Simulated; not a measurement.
# Si on a Si(111) slab cut from the Fd-3m phase: an adsorbate along a line and in height

Computed with an electronic-structure code (DFT LDA, scalar-relativistic, plane waves, PAW, unless a step's input says otherwise).

**1. The system as given**

The structure is cubic, space group Fd-3m (No. 227). The conventional cell has a = 5.402 Å, b = 5.402 Å, c = 5.402 Å, α = 90.00°, β = 90.00°, γ = 90.00°. Si (site symmetry -43m) has 4 Si at 2.34 Å as nearest neighbours.

Coordinates:

```cif
data_structure
_symmetry_space_group_name_H-M 'P 1'
_symmetry_Int_Tables_number 1
_cell_length_a 3.8198
_cell_length_b 3.8198
_cell_length_c 3.8198
_cell_angle_alpha 60.000
_cell_angle_beta 60.000
_cell_angle_gamma 60.000
_cell_volume 39.41
loop_
_atom_site_label
_atom_site_type_symbol
_atom_site_fract_x
_atom_site_fract_y
_atom_site_fract_z
_atom_site_occupancy
Si1 Si 0.50000 0.50000 0.50000 1
Si2 Si 0.75000 0.75000 0.75000 1
```

This cell was relaxed beforehand with the same method: volume 19.70 Å³/atom, gap on the mesh 0.44 eV.

**4. The grid**

Atoms count from 1 in the order of the input.

Si is moved along a line over the surface and along the normal, above a rigid substrate.

- position of Si5 along the long diagonal of the hexagonal surface cell, from above Si4: 9 values from 0.00 to 5.88 Å, periodic
- height of Si5 above the plane of Si4: 8 values from −0.19 to 3.97 Å

Nothing else is relaxed. Points are written as (first, second).

(The set-up runs are not shown.)

**5. Point (1.47 Å, 1.09 Å)**

input.yaml reads:

```yaml
crystal:
  lattice:
    - [3.8197534856, 0.0, 0.0]
    - [-1.9098767428, 3.3080035547, 0.0]
    - [0.0, 0.0, 20.8774703619]
  atoms:
    - { symbol: Si, position: [0.3333333333, 0.6666666667, 0.1915940931] }
    - { symbol: Si, position: [0.0, 0.0, 0.2289407592] }
    - { symbol: Si, position: [0.0, 0.0, 0.3465910495] }
    - { symbol: Si, position: [0.6666666667, 0.3333333333, 0.3773191975] }
    - { symbol: Si, position: [0.8888888889, 0.1111111111, 0.4295285878], spin: 2.0 }
basis:
  ecutwfc: 420
kpoints:
  mp_grid: { grid: [9, 9, 1] }
hamiltonian:
  xc: lda
scf:
  occupations: { method: gaussian, width: 0.05 }
output:
  forces: true
  eigenvalues: true
  populations: true
magnetization:
  spin_polarized: true
efield:
  axis: 3
  dipole_correction: true
  ramp_width: 0.04
```

On the command line:

```
$ dft run input.yaml --threads 1 --pin off --max-ram 3072MiB --backend cpu --events-out ev --progress --plain --runs-dir out
```

**Question.** How long does this run take on 1 thread of Intel Xeon 6975P-C (Granite Rapids), shared host, and how much memory does it need?

About 21 s, with a peak of 0.52 GiB.
